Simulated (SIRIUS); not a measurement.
# CoMo (P-6m2) in SIRIUS: reference runs

How does CoMo come out in PBEsol? The cell is run as given.

Everything below comes from runs of SIRIUS 7.10.0. Logs are shortened: lines on timing, memory, paths and dates and some standing lists are left out, and cuts for length are marked. The log counts tension as positive stress, the text compression.

## 1. The crystal as given

It takes space group P-6m2 (No. 187, hexagonal). Conventional cell: a = 2.695 Å, b = 2.695 Å, c = 4.184 Å, α = 90.00°, β = 90.00°, γ = 120.00°. Around Mo (site symmetry -6m2) lie 6 Co at 2.61 Å and 6 Mo at 2.69 Å. Co (site symmetry -6m2) has 6 Mo at 2.61 Å and 6 Co at 2.69 Å as nearest neighbours.

The cell comes from a database or a generator and needn't be the stable form of this composition.

## 2. Single point, PBEsol, collinear spin, ferromagnetic start

File sirius.json:

```json
{
  "control": {
    "processing_unit": "cpu",
    "verbosity": 2,
    "num_bands_to_print": 24,
    "print_forces": true,
    "print_stress": true
  },
  "parameters": {
    "electronic_structure_method": "pseudopotential",
    "xc_functionals": ["XC_GGA_X_PBE_SOL", "XC_GGA_C_PBE_SOL"],
    "gk_cutoff": 9.8,
    "pw_cutoff": 19.6,
    "ngridk": [11, 11, 7],
    "shiftk": [0, 0, 0],
    "smearing": "fermi_dirac",
    "smearing_width": 0.0018374661,
    "num_bands": 24,
    "num_mag_dims": 1,
    "num_dft_iter": 100,
    "energy_tol": 1e-08,
    "density_tol": 1e-06
  },
  "iterative_solver": {
    "type": "davidson",
    "min_tolerance": 1e-09,
    "tolerance_scale": [0.1, 0.25]
  },
  "mixer": {
    "type": "anderson",
    "beta": 0.5,
    "max_history": 8
  },
  "settings": {
    "tol_ne": 1e-10,
    "pseudo_grid_cutoff": 6.5,
    "smooth_initial_mag": true
  },
  "unit_cell": {
    "lattice_vectors": [
      [1.0, 0.0, 0.0],
      [-0.499999999981, 0.866025403763, 0.0],
      [0.0, 0.0, 1.552404423054]
    ],
    "lattice_vectors_scale": 5.0926756666,
    "atom_coordinate_units": "lattice",
    "atom_types": ["Mo", "Co"],
    "atom_files": {
      "Co": "Co.json",
      "Mo": "Mo.json"
    },
    "atoms": {
      "Mo": [
        [0.3333333333, 0.6666666667, 0.0, 0.0, 0.0, 1.0]
      ],
      "Co": [
        [0.6666666667, 0.3333333333, 0.5, 0.0, 0.0, 2.0]
      ]
    }
  }
}
```

Potentials or basis: PseudoDojo 0.4.1 PBEsol standard (scalar relativistic).

Run with:

```bash
upf_to_json Co.upf
upf_to_json Mo.upf
OMP_NUM_THREADS=1 sirius.scf --input=sirius.json --output=out.json --task=0
```

Output:

```text
[info] SIRIUS version : 7.10.0
[info] number of MPI ranks           : 1
[info] MPI grid                      : 1 1
[info] maximum number of OMP threads : 1
[fft] FFT context for density and potential
[fft] =====================================
[fft]   comm size                             : 1
[fft]   plane wave cutoff                     : 19.6
[fft]   grid size                             : 36 36 54   total : 69984
[fft]   grid limits                           : -17 18   -17 18   -26 27
[fft]   number of G-vectors within the cutoff : 11299
[fft]   local number of G-vectors             : 11299
[fft]   number of G-shells                    : 1195
[fft] FFT context for coarse grid
[fft] =====================================
[fft]   comm size                             : 1
[fft]   plane wave cutoff                     : 19.6
[fft]   grid size                             : 36 36 54   total : 69984
[fft]   grid limits                           : -17 18   -17 18   -26 27
[fft]   number of G-vectors within the cutoff : 11299
[fft]   local number of G-vectors             : 11299
[fft]   number of G-shells                    : 1195
[unit cell] lattice vectors
[unit cell]   a1 :       5.0926756666      0.0000000000      0.0000000000
[unit cell]   a2 :      -2.5463378332      4.4103865004      0.0000000000
[unit cell]   a3 :       0.0000000000      0.0000000000      7.9058922300
[unit cell] reciprocal lattice vectors
[unit cell]   b1 :       1.2337689887      0.7123168578     -0.0000000000
[unit cell]   b2 :       0.0000000000      1.4246337156      0.0000000000
[unit cell]   b3 :       0.0000000000     -0.0000000000      0.7947471486
[unit cell] unit cell volume :       177.57162071 [a.u.^3]
[unit cell] 1/sqrt(omega)    :         0.07504352
[unit cell] MT volume        :         0.00000000 ( 0.00%)
[unit cell] IT volume        :       177.57162071 (100.00%)
[unit cell] number of atom types : 2
[unit cell] type id : 0 symbol : Mo mt_radius :  16.390000 num_atoms : 1
[unit cell] type id : 1 symbol : Co mt_radius :  13.870000 num_atoms : 1
[unit cell] total number of atoms : 2
[unit cell] number of symmetry classes : 2
[unit cell] number of PAW atoms : 0
[unit cell] atom id  type id  class id             position                      vector_field
[unit cell] ------------------------------------------------------------------------------------------
[unit cell]      0        0        0      0.33333   0.66667   0.00000      0.00000   0.00000   1.00000
[unit cell]      1        1        1      0.66667   0.33333   0.50000      0.00000   0.00000   2.00000
[unit cell] atom id         position (Cartesian, a.u.)
[unit cell] ---------------------------------------------
[unit cell]      0      -0.000000    2.940258    0.000000
[unit cell]      1       2.546338    1.470129    3.952946
[unit cell] class id : 0 atom id : 0
[unit cell] class id : 1 atom id : 1
[unit cell] minimum bond length:     4.926550
[unit cell] total number of pseudo wave-functions: 20
[sym] space group number   : 187
[sym] international symbol : P-6m2
[sym] Hall symbol          : P -6 2
[sym] space group transformation matrix :
[sym]   1.0000 -0.0000  0.0000
[sym]   0.0000  1.0000  0.0000
[sym]   0.0000  0.0000  1.0000
[sym] space group origin shift :
[sym]   0.6667  0.3333  0.0000
[... 407 lines left out ...]
[diagonalize]            -2.733352   -1.484883   -1.392835   -1.387358   -1.385769   -0.545170   -0.536016   -0.521670    0.570834    0.616092    0.647922    0.655232    0.673143    0.685358    0.703624    0.725003    0.791718    0.804177    0.858380    0.881914    1.210511    1.246470    1.335601    1.357204
[diagonalize] ik:   60   -2.733259   -1.482691   -1.392819   -1.387990   -1.386214   -0.553808   -0.533866   -0.527940    0.573913    0.612744    0.644058    0.662995    0.671832    0.691394    0.726831    0.734923    0.778735    0.819962    0.875983    0.955595    1.137341    1.209394    1.257754    1.313754
[diagonalize]            -2.733252   -1.482691   -1.392813   -1.387981   -1.386206   -0.553808   -0.533867   -0.527940    0.573913    0.612746    0.644060    0.663000    0.671837    0.691399    0.726832    0.734929    0.778739    0.819965    0.875984    0.955595    1.137343    1.209395    1.257755    1.313754
[diagonalize] ik:   61   -2.733200   -1.481375   -1.392808   -1.388343   -1.386491   -0.558682   -0.532581   -0.531831    0.574346    0.607918    0.641004    0.657370    0.675261    0.694960    0.738394    0.760048    0.777673    0.833339    0.892628    1.010772    1.086341    1.177656    1.197051    1.279251
[diagonalize]            -2.733192   -1.481376   -1.392802   -1.388335   -1.386482   -0.558682   -0.532582   -0.531831    0.574347    0.607919    0.641007    0.657374    0.675265    0.694965    0.738400    0.760050    0.777676    0.833341    0.892630    1.010773    1.086343    1.177656    1.197052    1.279251
[diagonalize] ik:   62   -2.733194   -1.481262   -1.392806   -1.388051   -1.386840   -0.554530   -0.537128   -0.532472    0.585504    0.626855    0.642318    0.656576    0.672087    0.687956    0.729561    0.736531    0.769179    0.833059    0.907644    1.031126    1.096812    1.156365    1.200669    1.238623
[diagonalize]            -2.733187   -1.481263   -1.392800   -1.388042   -1.386831   -0.554531   -0.537128   -0.532473    0.585505    0.626858    0.642321    0.656578    0.672093    0.687958    0.729564    0.736535    0.769184    0.833060    0.907646    1.031126    1.096813    1.156366    1.200670    1.238623
[diagonalize] ik:   63   -2.733170   -1.480727   -1.392802   -1.387953   -1.387193   -0.553143   -0.542225   -0.531952    0.594807    0.630148    0.634435    0.651650    0.676022    0.687052    0.732066    0.743258    0.765748    0.834162    0.932454    1.048872    1.087459    1.153149    1.156613    1.207771
[diagonalize]            -2.733163   -1.480728   -1.392796   -1.387945   -1.387184   -0.553143   -0.542226   -0.531953    0.594808    0.630150    0.634438    0.651653    0.676028    0.687054    0.732072    0.743260    0.765754    0.834163    0.932456    1.048873    1.087460    1.153150    1.156614    1.207771
[find] Charges and magnetic moments
[find] --------------------------------------------------------------------------------
[find] atom                moment                |moment|
[find] --------------------------------------------------------------------------------
[find]    0 [  0.00000,   0.00000,  -0.00000]    0.000004
[find]    1 [  0.00000,   0.00000,  -0.00004]    0.000042
[find] total charge          : 31.000000
[... 7 lines left out ...]
[find] <rho|V^{H}>                    :     100.80172307
[find] one-electron contribution      :     -79.35590258 (Ha),    -158.71180515 (Ry)
[find] hartree contribution           :      50.40086153
[find] xc contribution                :     -38.04434559
[find] ewald contribution             :    -156.09047138
[find] PAW contribution               :       0.00000000
[find] smearing (-TS)                 :      -0.00074660
[find] SCF correction                 :       0.00000401
[find] Total energy                   :    -223.08985400 (Ha),    -446.17970801 (Ry)
[find] Free energy (E-TS)             :    -223.09060060 (Ha),    -446.18120121 (Ry)
[find] band gap (eV)                  :       0.00000000
[find] Efermi                         :       0.74050548
[find] iteration : 21, RMS : 6.082829791921e-07, energy difference : 3.834088602162e-10
[find] Hartree energy of density residual : 1.204642786634e-10
[find] bands are converged : true
[find] iterative solver converged : true
[find] converged after 22 SCF iterations!
[find] Charges and magnetic moments
[find] --------------------------------------------------------------------------------
[find] atom                moment                |moment|
[find] --------------------------------------------------------------------------------
[find]    0 [  0.00000,   0.00000,  -0.00000]    0.000004
[find]    1 [  0.00000,   0.00000,  -0.00004]    0.000042
[find] total charge          : 31.000000
[find] total moment          : [  0.00000,   0.00000,  -0.00005], magnitude : 0.000054
[find] Energy
[find] --------------------------------------------------------------------------------
[find] valence_eval_sum               :     -10.15433879
[find] <rho|V^{XC}>                   :     -31.60015929
[find] <rho|E^{XC}>                   :     -38.04434559
[find] <mag|B^{XC}>                   :      -0.00000000
[find] <rho|V^{H}>                    :     100.80172307
[find] one-electron contribution      :     -79.35590258 (Ha),    -158.71180515 (Ry)
[find] hartree contribution           :      50.40086153
[find] xc contribution                :     -38.04434559
[find] ewald contribution             :    -156.09047138
[find] PAW contribution               :       0.00000000
[find] smearing (-TS)                 :      -0.00074660
[find] SCF correction                 :       0.00000401
[find] Total energy                   :    -223.08985400 (Ha),    -446.17970801 (Ry)
[find] Free energy (E-TS)             :    -223.09060060 (Ha),    -446.18120121 (Ry)
[find] band gap (eV)                  :       0.00000000
[find] Efermi                         :       0.74050548
[ground_state] === stress tensor components [kbar] ===
[ground_state] === stress_kin ===
[ground_state] -99449.859496    0.000002    0.000000
[ground_state]     0.000002-99449.859501   -0.000000
[ground_state]     0.000000   -0.000000-98889.336368
[ground_state] === stress_har ===
[ground_state] -28370.468039    0.000001    0.000000
[ground_state]     0.000001-28370.468040    0.000000
[ground_state]     0.000000    0.000000-26765.895760
[ground_state] === stress_ewald ===
[ground_state] 87112.904614   -0.000002   -0.000000
[ground_state]    -0.00000287112.904618   -0.000000
[ground_state]    -0.000000   -0.00000084393.197430
[ground_state] === stress_vloc ===
[ground_state] 19336.816906   -0.000000    0.000000
[ground_state]    -0.00000019336.816907    0.000000
[ground_state]     0.000000    0.00000019986.358649
[ground_state] === stress_xc ===
[ground_state] -10407.597087    0.000000   -0.000000
[ground_state]     0.000000-10407.597088    0.000000
[ground_state]    -0.000000    0.000000-10409.250504
[ground_state] === stress_core ===
[ground_state] 26593.166005   -0.000001   -0.000000
[ground_state]    -0.00000126593.166006   -0.000000
[ground_state]    -0.000000   -0.00000026572.944947
[ground_state] === stress_nonloc ===
[ground_state]  5263.449447   -0.000000    0.000000
[ground_state]    -0.000000 5263.449447   -0.000000
[ground_state]     0.000000   -0.000000 5184.036409
[ground_state] === stress_us_nl ===
[ground_state]  5263.449447   -0.000000    0.000000
[ground_state]    -0.000000 5263.449447   -0.000000
[ground_state]     0.000000   -0.000000 5184.036409
[ground_state] === stress_total ===
[ground_state]    78.412351   -0.000000    0.000000
[ground_state]    -0.000000   78.412351   -0.000000
[ground_state]     0.000000   -0.000000   72.054804
[ground_state] ==== total Forces in Ha/bohr =====
[ground_state] atom:    0, force:      -0.0000000     -0.0000000      0.0000000
[ground_state] atom:    1, force:      -0.0000000     -0.0000000      0.0000000
[ground_state] ==== ultrasoft contribution from Qij =====
[ground_state] atom:    0, force:       0.0000000      0.0000000      0.0000000
[ground_state] atom:    1, force:       0.0000000      0.0000000      0.0000000
[ground_state] ==== non-local contribution from Beta-projector =====
[ground_state] atom:    0, force:      -0.0000000     -0.0000000      0.0000000
[ground_state] atom:    1, force:      -0.0000000      0.0000000      0.0000000
[ground_state] ==== contribution from local potential =====
[ground_state] atom:    0, force:       0.0000000      0.0000000      0.0000000
[ground_state] atom:    1, force:      -0.0000000      0.0000000      0.0000000
[ground_state] ==== contribution from core density =====
[ground_state] atom:    0, force:       0.0000000      0.0000000      0.0000000
[ground_state] atom:    1, force:       0.0000000      0.0000000      0.0000000
[ground_state] ==== Ewald forces from ions =====
[ground_state] atom:    0, force:       0.0000000      0.0000000      0.0000000
[ground_state] atom:    1, force:       0.0000000     -0.0000000      0.0000000
[~DFT_ground_state] local op. applied: 202467
[~DFT_ground_state] evp. work count: 39872.2
[~DFT_ground_state] number of iterative solver steps: 11154
```

Run time: 8.3 min. Hardware: 1 thread of Arm Neoverse V2, shared host; peak memory 0.64 GiB.

Results:

```
Free energy            : -6070.6045 eV
Pressure               : -7.6 GPa
Band gap on the k mesh : none (metal or under the smearing width)
```

Caveat: the starting moments collapsed, and a magnetic state may lie lower.
